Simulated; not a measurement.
# Al2Cu: exchanged sites

Aim: for Al2Cu, find the cost of antisite disorder.

Method: DFT PBE, scalar-relativistic, plane waves, PAW.

2 further runs of the same task are left out: 2 set aside as unsound or not needed. Runs told in other sessions of the task aren't counted.

### 1 Starting point

It takes space group Fm-3m (No. 225, cubic). The conventional cell has a = 5.783 Å, b = 5.783 Å, c = 5.783 Å, α = 90.00°, β = 90.00°, γ = 90.00°. Around Al (site symmetry -43m) lie 4 Cu at 2.50 Å. Cu (site symmetry m-3m) is surrounded by 8 Al at 2.50 Å.

As a file:

```xyz
3
Lattice="-2.0446 2.0446 2.8912 2.0446 -2.0446 2.8912 2.0446 2.0446 -2.8912" Properties=species:S:1:pos:R:3 pbc="T T T"
Al    0.0000    2.0446    1.4456
Al    2.0446    0.0000    1.4456
Cu    0.0000    0.0000    2.8912
```

It goes back to an entry of the Materials Project, which need not be the stable form.

It is the result of an earlier relaxation at this level (volume 16.12 Å³/atom; gap on the mesh: none (metal)).

Reference energy of this cell: -7700.7351 eV (3 atoms, 14×14×14 mesh, zero smearing).

### 2 Next cell: Al and Cu exchanged on 5 pairs of sites drawn at random in a supercell of the crystal

In a supercell of the relaxed crystal with 24 atoms, 5 Al and as many Cu trade places (31 % of the Al sites); all atoms are shaken by 0.02 Å.

The cell holds 16 Al, 8 Cu: a = 8.178 Å, b = 8.178 Å, c = 8.178 Å, α = 90.01°, β = 120.00°, γ = 120.00°.

### 3 Relaxing on a coarse mesh

Cell and atoms move without symmetry, on a coarse mesh with loose thresholds.

input.yaml

```yaml
crystal:
  lattice:
    - [-4.0892560448, -4.0892560448, 5.782462642]
    - [-4.0892560448, 4.0892560448, -5.782462642]
    - [4.0892560448, -4.0892560448, -5.782462642]
  atoms:
    - { symbol: Al, position: [0.2416460894, 0.3665738317, 0.1188925751] }
    - { symbol: Al, position: [0.7528620943, 0.3766021571, 0.1294522778] }
    - { symbol: Al, position: [0.2472302383, 0.8702709436, 0.1219415263] }
    - { symbol: Al, position: [0.7428349756, 0.8706052616, 0.1193345811] }
    - { symbol: Cu, position: [0.2467365336, 0.3734173673, 0.6291101705] }
    - { symbol: Cu, position: [0.7536938267, 0.3768050924, 0.6312648207] }
    - { symbol: Al, position: [0.2444174557, 0.872781302, 0.6220253233] }
    - { symbol: Al, position: [0.7549611014, 0.8770425747, 0.6302299665] }
    - { symbol: Al, position: [0.2508024026, 0.1280664783, 0.3746406954] }
    - { symbol: Al, position: [0.7509194556, 0.1271286742, 0.3763785514] }
    - { symbol: Cu, position: [0.2480569985, 0.6251033831, 0.3748307224] }
    - { symbol: Al, position: [0.7568946805, 0.6315629442, 0.3794414464] }
    - { symbol: Cu, position: [0.2466637088, 0.1264264387, 0.8760779919] }
    - { symbol: Al, position: [0.7509717204, 0.126136577, 0.8772326033] }
    - { symbol: Al, position: [0.2507180096, 0.623385765, 0.8769765212] }
    - { symbol: Cu, position: [0.7560628713, 0.6302528508, 0.8811287291] }
    - { symbol: Cu, position: [0.5044444925, 0.2482222614, 0.2485655377] }
    - { symbol: Al, position: [0.999612272, 0.2530105857, 0.2492577002] }
    - { symbol: Cu, position: [0.5104732336, 0.7580774462, 0.2563337916] }
    - { symbol: Cu, position: [0.9967785795, 0.7518322482, 0.243933945] }
    - { symbol: Al, position: [0.4930144259, 0.250063543, 0.7497753036] }
    - { symbol: Al, position: [0.9978806756, 0.2492268399, 0.7476601019] }
    - { symbol: Al, position: [0.4980271846, 0.7504807833, 0.7493217903] }
    - { symbol: Al, position: [0.9989363965, 0.7506195009, 0.7496905886] }
  symmetry: { detect: false }
basis:
  ecutwfc: 420
kpoints:
  mp_grid: { grid: [2, 2, 2], shift: [0.5, 0.5, 0.5] }
hamiltonian:
  xc: pbe
scf:
  occupations: { method: gaussian, width: 0.1 }
  lower_state_search: "off"
output:
  forces: true
  stress: true
  eigenvalues: true
relax:
  adjacent_minimum: "off"
  f_tol: 0.04
  max_steps: 50
  cell: { stress_tol: 0.3 }
```

On the command line:

```
> dft run input.yaml --threads 4 --pin off --max-ram 9216MiB --backend cpu --events-out ev --progress --plain --runs-dir out
```

Output, cut to the lines that bear on the results:

```text
Warning: RAYON_NUM_THREADS=4 ignored (pool sized by the plan → 4); use --threads N
[...]
Pseudopotentials: kind: paw
Pseudopotential: Al, paw, valence charge 3, recommended cutoff 420 eV (normal), Al.paw
Pseudopotential: Cu, paw, valence charge 19, recommended cutoff 420 eV (normal), Cu.paw
Functional definition: PBE
[...]
Crystal: 24 atoms, lattice volume = 386.778 Å³
Basis set: ecut = 420 eV, 7631 PW (Γ), exchange–correlation on 120×120×120 points (8 copies of the dense FFT grid, shifted against one another)
Bands: 124, of which v1, the nominal top of the filled ones, is band 100 counted from 1 (99 counted from 0)
Symmetry: 1 space group operations
k-points: 4 of 8 (time reversal used)
[...]
relax step  16: F+E_penalty+E_count = -61602.30998283 eV  Δ(F+E_penalty+E_count) = -4.492e-2 eV  max|allowed force component| = 2.665e-2 eV/Å  Δτ_max = 0.0000 Å  P = +0.159 GPa  Ω = 398.214 Å³  stress off target by 5.38e-1 GPa  SCF on the basis re-selected at this cell (its energy is not [...]
relax step  17: F+E_penalty+E_count = -61602.31303856 eV  Δ(F+E_penalty+E_count) = -3.056e-3 eV  max|allowed force component| = 3.115e-2 eV/Å  Δτ_max = 0.0255 Å  P = +0.036 GPa  Ω = 398.410 Å³  energy of the carried Pulay correction = -8.312e-5 eV  (6 SCF iters, dr2 threshold 7.25e-7 eV, accepted)
[...]
SCF iter   1: F=—  HF=-61602.312866 eV  |F-HF|=—  |Δ(HF+E_count)|=         —  Δρ=1.11e-4  dr2=1.70e-6  ethr=7.60e-7  ⟨swp⟩=3.0  Hψ=3145  notcnv=0
[...]
```

### 4 More of the same log: Al and Cu exchanged on 5 pairs of sites drawn at random in a supercell of the crystal

Output, continued:

```text
SCF iter   2: F=—  HF=-61602.313049 eV  |F-HF|=—  |Δ(HF+E_count)|=   1.83e-4  Δρ=5.59e-5  dr2=3.55e-7  ethr=8.51e-10  ⟨swp⟩=2.0  Hψ=893  notcnv=0
SCF iter   3: F=—  HF=-61602.313103 eV  |F-HF|=—  |Δ(HF+E_count)|=   5.42e-5  Δρ=2.36e-5  dr2=7.46e-8  ethr=1.77e-10  ⟨swp⟩=2.2  Hψ=700  notcnv=0
iter 4 did not close the SCF: its close was put off for the readings that it lacked (scf_convergence_deferred on its scf_iter line)
SCF iter   4: F=-61602.313115 eV  HF=-61602.313115 eV  |F-HF|=2.41e-9  |Δ(HF+E_count)|=   1.16e-5  Δρ=9.36e-7  dr2=3.20e-9  ethr=3.73e-11  ⟨swp⟩=3.0  Hψ=904  notcnv=0
iter 5 did not close the SCF: its close was put off for the readings that it lacked (scf_convergence_deferred on its scf_iter line)
SCF iter   5: F=-61602.313115 eV  HF=-61602.313115 eV  |F-HF|=1.60e-9  |Δ(HF+E_count)|=   3.55e-9  Δρ=8.65e-7  dr2=2.08e-9  ethr=1.60e-12  ⟨swp⟩=2.0  Hψ=879  notcnv=0
SCF iter   6: F=-61602.313115 eV  HF=-61602.313115 eV  |F-HF|=2.18e-11  |Δ(HF+E_count)|=  2.47e-10  Δρ=1.07e-7  dr2=6.42e-11  ethr=1.04e-12  ⟨swp⟩=5.2  Hψ=1656  notcnv=0
SCF 18 converged in 6 iterations: F = -61602.313115 eV  dr2 = 6.42e-11
relax step  18: F+E_penalty+E_count = -61602.31311499 eV  Δ(F+E_penalty+E_count) = -7.643e-5 eV  max|allowed force component| = 3.118e-2 eV/Å  Δτ_max = 0.0000 Å  P = +0.036 GPa  Ω = 398.410 Å³  stress off target by 7.07e-2 GPa  SCF on the basis re-selected at this cell (its energy is not comparable with the rows above)  (6 SCF iters)
basis re-selected at this cell: Δ(F+E_penalty+E_count) = -7.643e-5 eV, ΔP = +0.000 GPa vs the last step (what re-selecting the basis moved, of the pressure what is left beyond the Pulay correction that the steps carried, after the strain that the cell walked since its last selection, with what the two solves' SCF thresholds leave and, on support functions, any second-order correction that the steps lacked; it is no measure of the basis error at this ecutwfc). This SCF's stress stands 7.07e-2 GPa from its target on what of the cell is left free (relax.cell.stress_tol is 3.00e-1 GPa) and its largest allowed force component is 3.12e-2 eV/Å (relax.f_tol is 4.00e-2 eV/Å): within both
SCF converged after 6 iterations
Free energy (F): -61602.313115 eV
Harris-Foulkes:  -61602.313115 eV  (|F-HF|=2.18e-11)
Internal energy: -61602.312810 eV  (E = F + TS)
E sigma→0 (E₀):  -61602.312963 eV
Entropy (-TS):   -0.000305 eV (-0.013 meV/atom)
Fermi energy:    8.862485 eV
--- Per-component energies (eV) ---
  E_band       = -3967.419219
  E_kinetic    = 2754.091425
  E_local      = -51129.731732  (includes V_loc(G=0)·N_el)
  E_nonlocal   = 3257.441500
  E_hartree    = 23084.691005
  E_xc         = -1349.216507
  E_vxc        = -1383.788292  (∫ρ·V_xc dr)
  E_paw        = -20759.482797  (= ΣΔE_a)
  E_vpaw       = -3634.816703  (= ΣTr[D̂ρ^β])
  E_aug_tail   = 0.002197  (compensation charges beyond the density's cutoff)
  E_ewald      = -17460.107901
  E_smearing   = -0.000305  (= −TS)
  E_closure    = 0.000000  (closes the sum)
  Σ components = -61602.313115   (vs F -61602.313115, Δ=0.00e0)
--- Forces (eV/Å), atoms counted from 1 ---
  atom   1  Al    -0.03118238    -0.01311332    -0.00258150
  atom   2  Al     0.00898764     0.00054711    -0.00398775
  atom   3  Al     0.00092468    -0.00291298     0.00002618
  atom   4  Al     0.01087248     0.00889050     0.00282618
  atom   5  Cu    -0.00830252    -0.00251787     0.00878683
  atom   6  Cu    -0.00272863     0.00152178    -0.00874633
  atom   7  Al    -0.00763291    -0.00677420     0.00265717
  atom   8  Al     0.00889576    -0.00500075     0.00245535
  atom   9  Al    -0.01047004     0.00043153     0.00211103
  atom  10  Al    -0.00197701     0.01140021    -0.00115572
  atom  11  Cu     0.00084041    -0.00015772     0.00049717
  atom  12  Al     0.01071057     0.00511464     0.00690967
  atom  13  Cu     0.00004833    -0.00592011    -0.00837702
  atom  14  Al     0.01899976     0.01071638    -0.01450064
  atom  15  Al     0.00345142    -0.01332125    -0.00532353
  atom  16  Cu    -0.01005077     0.00524552    -0.00073930
  atom  17  Cu    -0.00518054     0.02131006     0.02020783
  atom  18  Al     0.00011773    -0.00409081    -0.00071077
  atom  19  Cu     0.00864812     0.00900906     0.01116096
  atom  20  Cu    -0.00376167    -0.00477955    -0.00248262
  atom  21  Al     0.01311353     0.00478346    -0.00193880
  atom  22  Al     0.00049730    -0.01054933    -0.00185143
  atom  23  Al    -0.00446644    -0.00369624    -0.00271879
  atom  24  Al    -0.00035577    -0.00613480    -0.00252373
  max |Σ_I F_I| component: 1.30e-6 eV/Å
--- Stress (GPa, compression-positive) ---
        0.021045       0.008810      -0.003866
        0.008809       0.020189      -0.009772
       -0.003866      -0.009772       0.068194
  P = ⅓ Tr σ = 0.0365 GPa (0.365 kbar)
--- Band table (eV) ---
  k-point 0: bands = ["-104.7944", "-104.7662", "-104.7090", "-104.6338", "-104.3871", "-104.3615", "-104.3280", "-104.0537", "-62.2214", "-62.1813", "-62.1561", "-62.1486", "-62.1064", "-62.0836", "-62.0735", "-62.0268", "-62.0208", "-62.0090", "-61.9977", "-61.9424", "-61.8306", "-61.8118", "-61.7694", "-61.7485", "-61.7279", "-61.7229", "-61.6740", "-61.6452", "-61.5838", "-61.4929", "-61.4166", "-61.3574", "-0.0042", "0.0776", "0.1672", "0.2477", "1.5839", "1.6371", "1.7734", "2.0884", "3.5712", "3.6620", "3.7603", "3.9176", "4.0429", "4.1202", "4.2639", "4.3140", "4.3624", "4.4238", "4.5031", "4.5405", "4.5952", "4.6244", "4.6696", "4.7158", "4.7734", "4.8075", "4.8524", "4.9001", "4.9383", "4.9718", "5.0073", "5.0307", "5.0749", "5.1423", "5.1618", "5.2151", "5.2507", "5.2971", "5.3234", "5.4039", "5.4573", "5.4821", "5.5115", "5.5596", "5.6001", "5.6501", "5.7014", "5.7858", "5.8444", "5.8820", "5.9447", "6.0085", "6.0666", "6.1220", "6.1983", "6.3159", "6.4941", "6.6243", "6.7027", "6.7811", "7.0098", "7.1208", "7.1712", "7.3112", "7.4560", "7.4847", "7.5843", "7.8014", "9.1929", "9.3252", "9.4870", "9.6929", "9.8300", "10.1252", "10.4661", "10.6815", "10.8906", "11.1188", "11.4262", "11.5337", "11.6360", "11.7002", "11.8083", "11.9598", "12.0454", "12.1542", "12.3316", "12.5384", "13.7223", "13.8190", "14.2288", "14.3035"]
  k-point 1: bands = ["-104.7944", "-104.7662", "-104.7090", "-104.6338", "-104.3871", "-104.3615", "-104.3280", "-104.0537", "-62.2214", "-62.1813", "-62.1561", "-62.1486", "-62.1064", "-62.0836", "-62.0735", "-62.0268", "-62.0208", "-62.0090", "-61.9977", "-61.9424", "-61.8306", "-61.8118", "-61.7694", "-61.7485", "-61.7279", "-61.7229", "-61.6740", "-61.6452", "-61.5838", "-61.4929", "-61.4166", "-61.3574", "-0.6622", "0.0707", "0.3276", "1.4714", "1.5628", "1.9002", "1.9699", "2.3731", "2.7555", "2.8471", "3.1905", "3.6976", "3.9189", "4.0616", "4.2398", "4.2812", "4.3852", "4.4205", "4.5105", "4.5718", "4.6163", "4.6599", "4.6755", "4.7417", "4.7849", "4.8112", "4.8390", "4.8687", "4.8928", "4.9447", "4.9934", "5.0375", "5.0697", "5.1206", "5.1523", "5.1901", "5.2294", "5.2577", "5.3152", "5.3915", "5.4263", "5.4530", "5.4607", "5.5101", "5.5774", "5.6283", "5.6511", "5.6913", "5.7470", "5.8321", "5.8570", "5.8994", "6.0416", "6.0617", "6.1831", "6.3013", "6.4629", "6.5822", "7.2332", "7.3089", "7.3642", "7.3994", "7.5667", "7.7138", "7.9071", "8.0216", "8.2838", "8.4225", "8.5216", "9.0760", "9.4101", "9.8803", "10.0013", "10.1796", "10.3623", "10.3964", "10.5730", "10.7292", "10.9216", "11.2790", "11.3741", "11.5424", "11.6703", "11.9683", "12.0933", "12.5196", "12.7121", "13.2553", "13.5837", "13.7260", "13.9365", "14.0321"]
  k-point 2: bands = ["-104.7944", "-104.7662", "-104.7090", "-104.6338", "-104.3871", "-104.3615", "-104.3280", "-104.0537", "-62.2214", "-62.1813", "-62.1561", "-62.1486", "-62.1064", "-62.0836", "-62.0735", "-62.0268", "-62.0208", "-62.0090", "-61.9977", "-61.9424", "-61.8306", "-61.8118", "-61.7694", "-61.7485", "-61.7278", "-61.7229", "-61.6740", "-61.6451", "-61.5838", "-61.4929", "-61.4166", "-61.3574", "-0.6847", "0.0269", "0.3053", "1.5116", "1.7108", "1.9762", "2.2258", "2.4036", "2.5721", "2.7716", "3.0151", "3.7411", "3.8414", "4.0409", "4.1018", "4.2132", "4.3187", "4.4493", "4.4939", "4.5700", "4.6085", "4.6669", "4.6989", "4.7149", "4.7673", "4.8060", "4.8494", "4.8990", "4.9335", "5.0100", "5.0314", "5.0421", "5.1032", "5.1332", "5.1565", "5.2162", "5.2233", "5.2901", "5.3233", "5.3570", "5.4097", "5.4483", "5.4716", "5.5343", "5.5662", "5.6222", "5.6986", "5.7410", "5.7749", "5.8399", "5.8487", "5.9079", "6.0153", "6.0949", "6.1802", "6.2838", "6.3793", "6.4522", "7.1374", "7.2600", "7.3524", "7.4247", "7.5406", "7.7126", "7.8772", "8.0858", "8.1791", "8.4084", "8.6480", "9.1844", "9.6805", "9.9006", "10.0212", "10.2068", "10.3271", "10.4226", "10.5445", "10.8280", "10.9246", "11.0956", "11.4014", "11.6007", "11.7712", "11.9759", "12.3202", "12.5056", "12.7840", "13.2980", "13.7053", "13.7126", "13.8046", "13.9548"]
  k-point 3: bands = ["-104.7944", "-104.7662", "-104.7090", "-104.6338", "-104.3871", "-104.3615", "-104.3280", "-104.0537", "-62.2214", "-62.1813", "-62.1561", "-62.1486", "-62.1064", "-62.0836", "-62.0735", "-62.0268", "-62.0208", "-62.0090", "-61.9977", "-61.9424", "-61.8306", "-61.8118", "-61.7694", "-61.7485", "-61.7279", "-61.7229", "-61.6740", "-61.6451", "-61.5838", "-61.4929", "-61.4166", "-61.3574", "-1.0463", "0.6409", "1.0639", "1.1372", "1.1953", "1.3955", "2.7367", "2.7918", "2.9932", "3.1297", "3.2208", "3.2987", "3.4412", "3.4920", "3.8301", "3.8943", "4.3674", "4.4514", "4.4949", "4.5450", "4.5865", "4.6388", "4.6970", "4.7226", "4.7723", "4.7943", "4.8250", "4.9073", "4.9558", "4.9809", "5.0207", "5.0482", "5.0738", "5.1042", "5.1729", "5.1937", "5.2214", "5.2605", "5.3321", "5.3745", "5.4044", "5.4514", "5.4646", "5.4995", "5.5454", "5.6026", "5.6746", "5.7022", "5.7777", "5.8086", "5.8433", "5.8980", "5.9178", "5.9815", "5.9985", "6.3316", "6.3982", "6.5021", "6.6183", "7.0368", "7.1652", "7.2793", "7.4397", "7.9646", "8.2260", "8.5949", "9.1525", "9.3249", "9.7253", "9.8066", "9.9553", "10.0130", "10.1506", "10.2009", "10.5177", "10.6669", "10.7860", "10.9408", "10.9904", "11.4148", "11.5694", "11.7599", "11.9522", "12.0431", "12.1653", "12.2653", "12.3931", "12.5492", "12.6815", "12.7758", "12.9141", "13.0824"]
--- Relaxed structure (16 steps of the walk, 14 accepted, 2 SCFs on fresh bases) ---
  F+E_penalty+E_count = -61602.31311499 eV   max|allowed force component| = 3.118e-2 eV/Å   (the final SCF, on the basis selected at the relaxed cell)
  cell:  # Å, volume = 398.4102 Å³
    - [-3.921578060212777, -3.870493716212786, 6.474301805648654]
    - [-3.8408809157509856, 3.8767830474354628, -6.412786497460597]
    - [3.927867391435454, -4.030120446248332, -6.582739321601642]
  atoms:
    - { symbol: Al, position: [0.2767913142298096, 0.33166622249969496, 0.07804358829850506] }
    - { symbol: Al, position: [0.7754392156197197, 0.43150727203478706, 0.16022157221642844] }
    - { symbol: Al, position: [0.24905223616834188, 0.8632416689341924, 0.17121162833023293] }
    - { symbol: Al, position: [0.7409317294553764, 0.8555523978052053, 0.13215927338934935] }
    - { symbol: Cu, position: [0.208143705847036, 0.3225868960223451, 0.5356969314908318] }
    - { symbol: Cu, position: [0.7689948144963129, 0.3809671399146531, 0.6344119963622346] }
    - { symbol: Al, position: [0.2559954487484783, 0.9212769931515867, 0.678771619062171] }
    - { symbol: Al, position: [0.6837794577105616, 0.855005508487467, 0.5910655142065392] }
    - { symbol: Al, position: [0.3005651987244868, 0.15955836765820608, 0.398116906497992] }
    - { symbol: Al, position: [0.7262200114979772, 0.08280666967555492, 0.3042888147819621] }
    - { symbol: Cu, position: [0.23016467579570446, 0.6185834643271082, 0.3739624267663586] }
    - { symbol: Al, position: [0.7543568536515536, 0.6055701239292071, 0.4046138176784192] }
    - { symbol: Cu, position: [0.290086836101907, 0.13803109586774903, 0.8897246854698482] }
    - { symbol: Al, position: [0.7178817248600522, 0.09727061039904901, 0.8001810670939957] }
    - { symbol: Al, position: [0.21452462873958267, 0.6201790098133204, 0.9001411625596294] }
    - { symbol: Cu, position: [0.7858265679446573, 0.6986885247055381, 0.9525308625345863] }
    - { symbol: Cu, position: [0.5398102119290247, 0.23361132576892676, 0.2811218924237733] }
    - { symbol: Al, position: [1.0124828552775862, 0.29089956497316, 0.1783443292835506] }
    - { symbol: Cu, position: [0.46894243972117283, 0.6966670935477968, 0.24776075821664348] }
    - { symbol: Cu, position: [1.0479496895390874, 0.7906478487124874, 0.3291497914702932] }
    - { symbol: Al, position: [0.5792985148981536, 0.3458346758404689, 0.7860086433638844] }
    - { symbol: Al, position: [1.0144852823854915, 0.26494054298246733, 0.686248709199954] }
    - { symbol: Al, position: [0.4037075796140277, 0.6712135810026276, 0.7200176914961915] }
    - { symbol: Al, position: [0.949208429543896, 0.7373882522463999, 0.7797035791066258] }
```

It took 3.9 min on 4 threads of Arm Neoverse V1, shared host; peak memory 1.2 GiB.

The steps of the relaxation:

```tsv
step	energy from step 1 (eV/cell)	largest force component (eV/Å)	pressure (GPa)	volume (Å³)
1	0.0000	1.6795	6.11	386.78
2	-1.4482	0.5944	1.32	404.40
3	-2.2183	0.2845	0.37	405.90
4	-2.4995	0.4685	0.28	404.18
5x	-1.5760	1.3156	5.26	382.64
6	-2.7477	0.2433	0.37	402.54
7	-2.9209	0.2605	0.29	401.41
8	-3.1285	0.2467	0.20	399.88
9	-3.3338	0.1128	-0.04	398.18
10	-3.3361	0.2807	-0.10	397.41
11	-3.3574	0.1008	0.29	398.49
12x	-3.3325	0.3004	-0.31	398.94
13	-3.3973	0.0582	-0.02	398.69
14	-3.4042	0.0401	-0.08	398.31
15	-3.4071	0.0263	-0.03	398.21
16	-3.4520	0.0267	0.16	398.21
17	-3.4551	0.0312	0.04	398.41
18	-3.4551	0.0312	0.04	398.41
```

Step 1 is the start. Steps 16, 18 repeat the geometry before on a plane-wave basis chosen anew for that cell, so the energy can jump there without any move; the table keeps such jumps. 2 steps were tried and not accepted (5, 12; marked x where the table lists them).

| input's cell | before | after | change |
| --- | --- | --- | --- |
| a (Å) | 8.178 | 8.502 | +4.0 % |
| b (Å) | 8.178 | 8.421 | +3.0 % |
| c (Å) | 8.178 | 8.660 | +5.9 % |
| α (°) | 90.01 | 80.92 | -9.08° |
| β (°) | 120.00 | 125.18 | +5.19° |
| γ (°) | 120.00 | 125.39 | +5.40° |
| volume (Å³/atom) | 16.12 | 16.60 | +3.0 % |

The largest move, 0.77 Å, apart from the change of the cell, is shared by several atoms, Cu5 among them.

(Continued in part 2 of 2.)
